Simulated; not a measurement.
# KBr (Pm-3m): how far a G0W0 gap depends on its settings

Aim: test how the G0W0 gap of KBr, database structure moves with the number of bands, the screening cutoff and the other choices.

The runs shown are made with an electronic-structure code. G0W0, plane waves. Calculated at 0 K for a non-magnetic cell.

1 further run of the same task is left out (it didn't finish). Runs told in other sessions of the task aren't counted.

## Step 1: The structure to begin with

The cell was relaxed beforehand with r2SCAN.

It is cubic, Pm-3m (No. 221); conventional cell a = 3.976 Å, 31.42 Å³ an atom. Around K lie 8 Br at 3.44 Å; around Br lie 8 K at 3.44 Å.

As a file:

```xyz
2
Lattice="3.9759 0.0000 0.0000 0.0000 3.9759 0.0000 0.0000 0.0000 3.9759" Properties=species:S:1:pos:R:3 pbc="T T T"
K     0.0000    0.0000    0.0000
Br    1.9879    1.9879    1.9879
```

## Step 2: From PBE, 90 empty bands, 110 eV

Contents of input.yaml:

```yaml
crystal:
  lattice:
    - [3.975869065, 0.0, 0.0]
    - [0.0, 3.975869065, 0.0]
    - [0.0, 0.0, 3.975869065]
  atoms:
    - { symbol: K, position: [0.0, 0.0, 0.0] }
    - { symbol: Br, position: [0.5, 0.5, 0.5] }
kpoints:
  mp_grid: { grid: [2, 2, 2] }
hamiltonian:
  xc: pbe
scf:
  occupations: { method: fixed }
gw:
  n_empty_bands: 90
  ecut_chi: 110
  qp_bands: [v1, c1]
  qp_kpoints: band_edges
  screening: { model: godby_needs }
```

Started as:

```sh
dft run input.yaml --threads 4 --pin off --max-ram 4608MiB --backend cpu --events-out ev --progress --plain --runs-dir out
```

Output, cut to the lines that bear on the results:

```text
Warning: RAYON_NUM_THREADS=4 ignored (pool sized by the plan → 4); use --threads N
[...]
Pseudopotentials: kind: paw
Pseudopotential: K, paw, valence charge 9, recommended cutoff 420 eV (normal), K.paw
Pseudopotential: Br, paw, valence charge 7, recommended cutoff 420 eV (normal), Br.paw
Functional definition: PBE
[...]
Crystal: 2 atoms, lattice volume = 62.849 Å³
Basis set: ecut = 420 eV, 1237 PW (Γ)
Bands: 12, of which v1, the nominal top of the filled ones, is band 8 counted from 1 (7 counted from 0)
Symmetry: 48 space group operations
Space group: Pm-3m (ITA 221), of the structure as read, at distance tolerance 4.0e-5 Å
k-points: 4 of 8
[...]
SCF iter   1: F=—  HF=-4324.038910 eV  |F-HF|=—  |Δ(HF+E_count)|=         —  Δρ=3.73e-3  dr2=1.83e-2  ethr=1.77e-3  ⟨swp⟩=4.8  Hψ=254  notcnv=0  defer=6
[...]
SCF iter   6: F=-4324.034334 eV  HF=-4324.034334 eV  |F-HF|=1.48e-9  |Δ(HF+E_count)|=   3.87e-7  Δρ=2.47e-6  dr2=3.44e-9  ethr=6.25e-10  ⟨swp⟩=4.5  Hψ=206  notcnv=0
[...]
NSCF: frozen V_eff on 4 k-points
G₀W₀ screening: q 1/4
G₀W₀ screening: q 2/4
G₀W₀ screening: q 3/4
G₀W₀ screening: q 4/4
G₀W₀ self-energy: k 1/4
G₀W₀ self-energy: k 2/4
G₀W₀ self-energy: k 3/4
G₀W₀ self-energy: k 4/4
SCF converged after 6 iterations
Free energy (F): -4324.034334 eV
[...]
E sigma→0 (E₀):  -4324.034334 eV
Fermi energy:    2.879097 eV
[...]
--- Band table (eV) ---
  k-point 0: bands = ["-25.9619", "-9.9671", "-9.3802", "-9.3802", "-9.3802", "2.5945", "2.5945", "2.5945", "6.7956", "8.5320", "8.5320", "12.3841"]
[...]
--- G₀W₀: ω_p = 18.7357 eV, 8 q-points, 90 empty bands' worth ---
  eigenvalues of the whole cell's RPA ε∞ on this k-mesh (on a slab, of 1 + 4πα/V) = 3.4992, 3.4992, 3.4992; static W/v taken at q = 0 is 0.285778
  GN-PPA: 63686/230341 pairs with Re ω̃² < 0 across q-mesh
  bands read: the sum over 98 bands ends inside a degenerate multiplet in 3 slots, whose members it reads at an even weight; the widest, k=3: bands 97 to 99 (counted from 1) at 2/3 each
  gw.qp_kpoints: band_edges: 4 of 4 stored k-points solved, in 1 pass; an edge of the gap read off the rows below is read off those points alone
    ik  band        ε_KS         Σx   Σc(E_QP)       V_xc       Z   E_QP_lin       E_QP  E_QP is
     0     8      2.5945   -19.8019     2.6709   -15.6383  0.8040     1.0822     1.1019  root
     0     9      6.7956    -4.8158    -3.6025    -9.0332  0.8416     7.4131     7.4104  root
     1     8      2.6113   -19.6556     2.6581   -15.5163  0.8043     1.1107     1.1301  root
     1     9      9.4576    -4.9393    -3.6972    -9.3649  0.8370    10.1899    10.1859  root
     2     8      2.8791   -20.1379     2.6724   -16.0124  0.8042     1.4079     1.4261  root
     2     9      7.9647    -3.8220    -3.5736    -8.1031  0.8418     8.6758     8.6722  root
     3     8      1.3033   -18.0882     2.6929   -13.7580  0.8006    -0.3581    -0.3339  root
     3     9     10.2644    -4.3571    -3.6304    -8.6379  0.8373    10.9180    10.9148  root
```

Wall time 1.8 s (4 threads of Arm Neoverse N1, shared host); peak memory 0.33 GiB.

On its 2×2×2 mesh the gap goes from 3.92 eV (PBE) to 5.98 eV, a shift of +2.06 eV, with 90 empty bands and a screening cutoff of 110 eV. The renormalisation factors Z of the two edge bands lie between 0.80 and 0.84.

## Step 3: From PBE, 120 empty bands, 150 eV

Edit input.yaml of step 2 so:

```diff
@@ -15,6 +15,6 @@
 gw:
-  n_empty_bands: 90
-  ecut_chi: 110
+  n_empty_bands: 120
+  ecut_chi: 150
   qp_bands: [v1, c1]
   qp_kpoints: band_edges
-  screening: { model: godby_needs }
+  screening: { model: contour_deformation }
```

Started as:

```sh
dft run input.yaml --threads 4 --pin off --max-ram 4608MiB --backend cpu --events-out ev --progress --plain --runs-dir out
```

Output, cut to the lines that bear on the results:

```text
Warning: RAYON_NUM_THREADS=4 ignored (pool sized by the plan → 4); use --threads N
[...]
[... 4 set-up lines as earlier in the session ...]
[...]
Crystal: 2 atoms, lattice volume = 62.849 Å³
Basis set: ecut = 420 eV, 1237 PW (Γ)
Bands: 12, of which v1, the nominal top of the filled ones, is band 8 counted from 1 (7 counted from 0)
[... 2 set-up lines as earlier in the session ...]
k-points: 4 of 8
[...]
SCF iter   1: F=—  HF=-4324.038910 eV  |F-HF|=—  |Δ(HF+E_count)|=         —  Δρ=3.73e-3  dr2=1.83e-2  ethr=1.77e-3  ⟨swp⟩=4.8  Hψ=254  notcnv=0  defer=6
[...]
  eigenvalues of the whole cell's RPA ε∞ on this k-mesh (on a slab, of 1 + 4πα/V) = 3.4991, 3.4991, 3.4991; static W/v taken at q = 0 is 0.285789
  gw.qp_kpoints: band_edges: 4 of 4 stored k-points solved, in 1 pass; an edge of the gap read off the rows below is read off those points alone
    ik  band        ε_KS         Σx   Σc(E_QP)       V_xc       Z   E_QP_lin       E_QP  E_QP is
     0     8      2.5945   -19.8019     2.5825   -15.6383  0.7868     0.9715     1.0134  root
     0     9      6.7956    -4.8158    -3.6699    -9.0332  0.8262     7.3469     7.3431  root
     1     8      2.6113   -19.6556     2.5697   -15.5163  0.7870     1.0005     1.0417  root
     1     9      9.4576    -4.9393    -3.7793    -9.3649  0.8207    10.1097    10.1039  root
     2     8      2.8791   -20.1379     2.5755   -16.0124  0.7871     1.2894     1.3291  root
     2     9      7.9647    -3.8220    -3.6389    -8.1031  0.8260     8.6125     8.6070  root
     3     8      1.3033   -18.0882     2.6413   -13.7580  0.7835    -0.4381    -0.3857  root
     3     9     10.2644    -4.3571    -3.7062    -8.6379  0.8204    10.8436    10.8389  root
```

Wall time 2.8 s (4 threads of Arm Neoverse N1, shared host); peak memory 0.38 GiB.

With 120 empty bands and 150 eV for the screening, the 2×2×2 mesh shows 3.92 eV for PBE and 6.01 eV for the quasiparticles (+2.09 eV). The renormalisation factors Z of the two edge bands lie between 0.78 and 0.83.

## Step 4: From LDA, 60 empty bands, 80 eV, plasmon_pole_fit_frequency 5

Edit input.yaml of step 3 so:

```diff
@@ -11,3 +11,3 @@
 hamiltonian:
-  xc: pbe
+  xc: lda
 scf:
@@ -15,6 +15,7 @@
 gw:
-  n_empty_bands: 120
-  ecut_chi: 150
+  n_empty_bands: 60
+  ecut_chi: 80
   qp_bands: [v1, c1]
   qp_kpoints: band_edges
-  screening: { model: contour_deformation }
+  screening: { model: godby_needs }
+  plasmon_pole_fit_frequency: 5
```

Started as:

```sh
dft run input.yaml --threads 4 --pin off --max-ram 4608MiB --backend cpu --events-out ev --progress --plain --runs-dir out
```

Output, cut to the lines that bear on the results:

```text
Warning: RAYON_NUM_THREADS=4 ignored (pool sized by the plan → 4); use --threads N
[...]
[... 3 set-up lines as earlier in the session ...]
Functional definition: SPW92
[...]
Crystal: 2 atoms, lattice volume = 62.849 Å³
Basis set: ecut = 420 eV, 1237 PW (Γ)
Bands: 12, of which v1, the nominal top of the filled ones, is band 8 counted from 1 (7 counted from 0)
[... 2 set-up lines as earlier in the session ...]
k-points: 4 of 8
[...]
SCF iter   1: F=—  HF=-4193.187533 eV  |F-HF|=—  |Δ(HF+E_count)|=         —  Δρ=5.82e-3  dr2=1.84e-2  ethr=1.77e-3  ⟨swp⟩=4.8  Hψ=254  notcnv=0  defer=7
[...]
  gw.qp_kpoints: band_edges: 4 of 4 stored k-points solved, in 1 pass; an edge of the gap read off the rows below is read off those points alone
    ik  band        ε_KS         Σx   Σc(E_QP)       V_xc       Z   E_QP_lin       E_QP  E_QP is
     0     8      2.3146   -19.7873     2.9522   -15.8674  0.7712     1.3341     1.3469  root
     0     9      6.0832    -4.9028    -3.6917    -9.7567  0.8062     7.2619     7.2454  root
     1     8      2.3281   -19.6225     2.9352   -15.7312  0.7714     1.3596     1.3720  root
     1     9      8.8001    -5.0298    -3.7905   -10.0521  0.8008    10.0514    10.0319  root
     2     8      2.6101   -20.1403     2.9551   -16.2457  0.7719     1.6587     1.6707  root
     2     9      7.3393    -3.8110    -3.6721    -8.6483  0.8065     8.5216     8.5044  root
     3     8      0.9744   -17.9784     2.9617   -13.9496  0.7671    -0.1099    -0.0926  root
     3     9      9.6611    -4.4036    -3.7215    -9.2407  0.8011    10.7924    10.7766  root
```

Wall time 1.2 s (4 threads of Arm Neoverse N1, shared host); peak memory 0.29 GiB.

With 60 empty bands and 80 eV for the screening, the 2×2×2 mesh shows 3.47 eV for LDA and 5.57 eV for the quasiparticles (+2.10 eV). The renormalisation factors Z of the two edge bands lie between 0.77 and 0.81.

## Step 5: All runs side by side

```
start  potentials   frequencies  empty bands  cutoff (eV)   mesh  Kohn-Sham gap (eV)  G0W0 gap (eV)
  PBE         PAW          pole           90          110  2×2×2                3.92           5.98
  PBE         PAW          full          120          150  2×2×2                3.92           6.01
  LDA         PAW  pole at 5 eV           60           80  2×2×2                3.47           5.57
```

Gaps are those on each run's own mesh.

Over the runs in the table the G0W0 gap on the mesh spans 5.57 to 6.01 eV, and the shift from the starting levels +2.07 to +2.10 eV; where more than one setting differs between two runs, no single one explains their difference. G0W0 here is at a finite number of bands, screening cutoff and k mesh, not at the basis limit.
